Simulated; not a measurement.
**SnH₂ (triplet): correlated methods under varied settings at angle H2–Sn1–H3 = 119.8°**

What do other methods and options give for SnH₂ (triplet) at this geometry, and how long do they take?

The runs use an electronic-structure code, Gaussian basis; the settings change from run to run.

14 further runs of the same task are left out: 13 that didn't finish, 1 set aside as unsound or not needed.

## Step 1: The geometry

The geometry derives from a PBE0/def2-TZVP stationary point (not a proven minimum). One angle is set to the value named; bond lengths are kept. No spin-orbit coupling is included. Elements past krypton take def2 core potentials.

3 atoms, charge 0, spin multiplicity 3.

Atoms are counted from 1 here; the program's logs count them from 0.

Bond lengths: Sn1–H2 1.715 Å, Sn1–H3 1.715 Å. Angles: H2–Sn1–H3 119.8°.

## Step 2: HF/def2-SVP

in.yaml reads:

```yaml
crystal:
  periodic: [false, false, false]
  atoms:
    - {symbol: Sn, position_ang: [0.000000, -0.014362, 0.000000]}
    - {symbol: H, position_ang: [0.000000, 0.845744, -1.483762]}
    - {symbol: H, position_ang: [0.000000, 0.845744, 1.483762]}
basis:
  gaussian: {orbitals: def2-SVP}
magnetization: {spin_polarized: false, initial_magnetization: 2}
hamiltonian: {xc: hf}
output: {orbitals: {seedname: orbitals}}
```

Run with:

```console
$ dft run in.yaml --threads 1 --pin off --events-out ev --progress --plain --max-ram 2393MiB
```

What it wrote:

```text
Functional definition: HF
  name "HF"
  cite "Fock, Z. Phys. 61, 126 (1930) doi:10.1007/BF01340294"
  parent pbe
  exchange = exact_x
  correlation = 0
444 factors; integrals over basis functions are off by at most 5.0e-4 eV
mean field evaluation 1: about -5834.7824 eV, gradient 6.7e0 eV
mean field evaluation 2: about -5834.7867 eV, gradient 6.7e0 eV
mean field evaluation 4: about -5835.3174 eV, gradient 8.8e-1 eV
mean field evaluation 8: about -5835.3250 eV, gradient 1.9e-3 eV
mean field -5835.32496855 eV, -214.4442372691 hartree, gradient 1.7e-5 eV, S^2 2.000000; 0 other end points of the search recorded, 0 dependent functions left out
reference -5835.32496855 eV, -214.4442372691 hartree; 13, 11 occupied and 23, 25 virtual orbitals, 444 factors
Total energy: -5835.32496855 eV, -214.4442372691 hartree
```

Wall time 0.27 s (1 thread of Arm Neoverse V2, shared host).

## Step 3: CCSD(T) on UHF/def2-SVP

in.yaml: that of step 2 with these lines changed.

```diff
@@ -8,4 +8,5 @@
   gaussian: {orbitals: def2-SVP}
-magnetization: {spin_polarized: false, initial_magnetization: 2}
-hamiltonian: {xc: hf}
-output: {orbitals: {seedname: orbitals}}
+magnetization: {spin_polarized: true, initial_magnetization: 2}
+correlation: {method: ccsd_t, electrons: valence}
+scf: {lower_state_search: light}
+output: {forces: true}
```

The command is unchanged.

What it wrote (excerpt; [...] marks lines left out):

```text
Functional definition: HF
  name "HF"
  cite "Fock, Z. Phys. 61, 126 (1930) doi:10.1007/BF01340294"
  parent pbe
[...]
444 factors; integrals over basis functions are off by at most 5.0e-4 eV
[...]
mean field -5835.38447277 eV, -214.4464240086 hartree, gradient 7.8e-7 eV, S^2 2.004966; 0 other end points of the search recorded, 0 dependent functions left out
4 core orbitals not correlated: weight in the atoms' cores, before any rotation towards them, 1.000 or more for the frozen orbitals, at most 0.000 for the correlated occupied ones
reference -5835.38447277 eV, -214.4464240086 hartree; 9, 7 occupied and 23, 25 virtual orbitals, 444 factors
second order -2.38202949 eV of doubles, -0.00000000 eV of singles
cycle   1  -2.75292621 eV  change   -3.7e-1 eV  update   5.5e-2
[...]
cycle  11  -2.93960511 eV  change   -1.0e-7 eV  update   9.0e-7
perturbative correction -0.07299168 eV, -0.0026823946 hartree
[...]
Total energy: -5838.39706955 eV, -214.5571348984 hartree
Atom 0 at     0.000000    -0.014362     0.000000 Å, force    -0.000000    -0.045167     0.000000 eV/Å
Atom 1 at     0.000000     0.845744    -1.483762 Å, force     0.000000     0.022584     0.011210 eV/Å
Atom 2 at     0.000000     0.845744     1.483762 Å, force     0.000000     0.022584    -0.011210 eV/Å
Dipole moment:     0.000000    -0.049050    -0.000000 e Å
```

It took 2.5 s on 1 thread of Arm Neoverse V2, shared host.

From the report: ⟨S²⟩ of the determinant 2.005 (pure triplet: 2.00); correlation -3.0126 eV; T1 0.010; largest double amplitude 0.06.

## Step 4: HF/def2-SVP

in.yaml reads:

```yaml
crystal:
  periodic: [false, false, false]
  atoms:
    - {symbol: Sn, position_ang: [0.000000, -0.014362, 0.000000]}
    - {symbol: H, position_ang: [0.000000, 0.845744, -1.483762]}
    - {symbol: H, position_ang: [0.000000, 0.845744, 1.483762]}
basis:
  gaussian: {orbitals: def2-SVP}
magnetization: {spin_polarized: false, initial_magnetization: 2}
hamiltonian: {xc: hf}
output: {forces: true, orbitals: {seedname: orbitals}}
```

Same command.

What it wrote (excerpt; [...] marks lines left out):

```text
Functional definition: HF
  name "HF"
  cite "Fock, Z. Phys. 61, 126 (1930) doi:10.1007/BF01340294"
  parent pbe
[...]
444 factors; integrals over basis functions are off by at most 5.0e-4 eV
[...]
mean field -5835.32496855 eV, -214.4442372691 hartree, gradient 1.7e-5 eV, S^2 2.000000; 0 other end points of the search recorded, 0 dependent functions left out
[...]
reference -5835.32496855 eV, -214.4442372691 hartree; 13, 11 occupied and 23, 25 virtual orbitals, 444 factors
Total energy: -5835.32496855 eV, -214.4442372691 hartree
Atom 0 at     0.000000    -0.014362     0.000000 Å, force     0.000000     0.053046     0.000000 eV/Å
Atom 1 at     0.000000     0.845744    -1.483762 Å, force    -0.000000    -0.026523     0.147732 eV/Å
Atom 2 at     0.000000     0.845744     1.483762 Å, force    -0.000000    -0.026523    -0.147732 eV/Å
Dipole moment:     0.000000    -0.086231    -0.000000 e Å
```

Wall time 0.36 s (1 thread of Arm Neoverse V2, shared host).

## Step 5: MP2 on ROHF/def2-SVP

in.yaml: that of step 4 with these lines changed.

```diff
@@ -9,3 +9,3 @@
 magnetization: {spin_polarized: false, initial_magnetization: 2}
-hamiltonian: {xc: hf}
-output: {forces: true, orbitals: {seedname: orbitals}}
+correlation: {method: mp2, electrons: outside_noble_gas}
+accuracy: high
```

The command is unchanged.

What it wrote:

```text
Functional definition: HF
  name "HF"
  cite "Fock, Z. Phys. 61, 126 (1930) doi:10.1007/BF01340294"
  parent pbe
  exchange = exact_x
  correlation = 0
825 factors; integrals over basis functions are off by at most 2.5e-9 eV
mean field evaluation 1: about -5834.7568 eV, gradient 6.7e0 eV
mean field evaluation 2: about -5834.7855 eV, gradient 6.7e0 eV
mean field evaluation 4: about -5835.3167 eV, gradient 8.8e-1 eV
mean field evaluation 8: about -5835.3244 eV, gradient 1.8e-1 eV
mean field evaluation 16: about -5835.3250 eV, gradient 2.2e-8 eV
mean field -5835.32502411 eV, -214.4442393108 hartree, gradient 2.2e-8 eV, S^2 2.000000; 0 other end points of the search recorded, 0 dependent functions left out
9 core orbitals not correlated: weight in the atoms' cores, before any rotation towards them, 0.999 or more for the frozen orbitals, at most 0.001 for the correlated occupied ones
reference -5835.32502411 eV, -214.4442393108 hartree; 4, 2 occupied and 23, 25 virtual orbitals, 825 factors
second order -1.70991704 eV of doubles, -0.02513674 eV of singles
Total energy: -5837.06007789 eV, -214.5080013611 hartree
```

Run time: 0.57 s. Hardware: 1 thread of Arm Neoverse V2, shared host.

## Step 6: CCSD on UHF/def2-SVP

in.yaml: that of step 5 with these lines changed.

```diff
@@ -8,4 +8,6 @@
   gaussian: {orbitals: def2-SVP}
-magnetization: {spin_polarized: false, initial_magnetization: 2}
-correlation: {method: mp2, electrons: outside_noble_gas}
+magnetization: {spin_polarized: true, initial_magnetization: 2}
+correlation: {method: ccsd, electrons: all}
 accuracy: high
+scf: {lower_state_search: full}
+output: {forces: true}
```

Same command.

What it wrote (excerpt; [...] marks lines left out):

```text
Functional definition: HF
  name "HF"
  cite "Fock, Z. Phys. 61, 126 (1930) doi:10.1007/BF01340294"
  parent pbe
[...]
825 factors; integrals over basis functions are off by at most 2.5e-9 eV
[...]
mean field -5835.38452832 eV, -214.4464260502 hartree, gradient 8.4e-8 eV, S^2 2.004966; 3 other end points of the search recorded, 0 dependent functions left out
reference -5835.38452832 eV, -214.4464260502 hartree; 13, 11 occupied and 23, 25 virtual orbitals, 825 factors
second order -2.85384545 eV of doubles, -0.00000000 eV of singles
cycle   1  -3.19900229 eV  change   -3.5e-1 eV  update   5.6e-2
[...]
cycle  19  -3.39470206 eV  change   2.0e-10 eV  update   1.8e-9
[...]
Total energy: -5838.77923038 eV, -214.5711790499 hartree
Atom 0 at     0.000000    -0.014362     0.000000 Å, force    -0.000000    -0.017652    -0.000000 eV/Å
Atom 1 at     0.000000     0.845744    -1.483762 Å, force     0.000000     0.008826     0.035130 eV/Å
Atom 2 at     0.000000     0.845744     1.483762 Å, force     0.000000     0.008826    -0.035130 eV/Å
Dipole moment:     0.000000    -0.051768     0.000000 e Å
```

It took 8.5 s on 1 thread of Arm Neoverse V2, shared host.

From the report: ⟨S²⟩ of the determinant 2.005 (pure triplet: 2.00); correlation -3.3947 eV; T1 0.009; largest double amplitude 0.06.

## Step 7: The runs in one table

Where basis and cores are those of an earlier FCI/def2-SVP run (-5837.6637 eV), and the state is the same kind, the miss against it is given.

| level | correlated | functions | energy (eV) | from FCI (meV) | time |
| --- | --- | --- | --- | --- | --- |
| HF/def2-SVP |  | 36 | -5835.3250 | 2338.7 | 0.27 s |
| CCSD(T) on UHF/def2-SVP | valence | 36 | -5838.3971 |  | 2.5 s |
| HF/def2-SVP |  | 36 | -5835.3250 | 2338.7 | 0.36 s |
| MP2 on ROHF/def2-SVP | outside noble gas | 36 | -5837.0601 | 603.6 | 0.57 s |
| CCSD on UHF/def2-SVP | all | 36 | -5838.7792 |  | 8.5 s |

## Step 8: Results

| quantity | value |
| --- | --- |
| runs | 5 |
| quickest | HF/def2-SVP, 0.27 s |
| slowest | CCSD on UHF/def2-SVP, 8.5 s |

Total energies in different bases, with other cores or another treatment of relativity can't be set against each other. CCSD on UHF/def2-SVP took 31 times as long as HF/def2-SVP; the jobs differ in more than the method. Hartree-Fock, CASSCF and CASCI lack dynamic correlation by design.
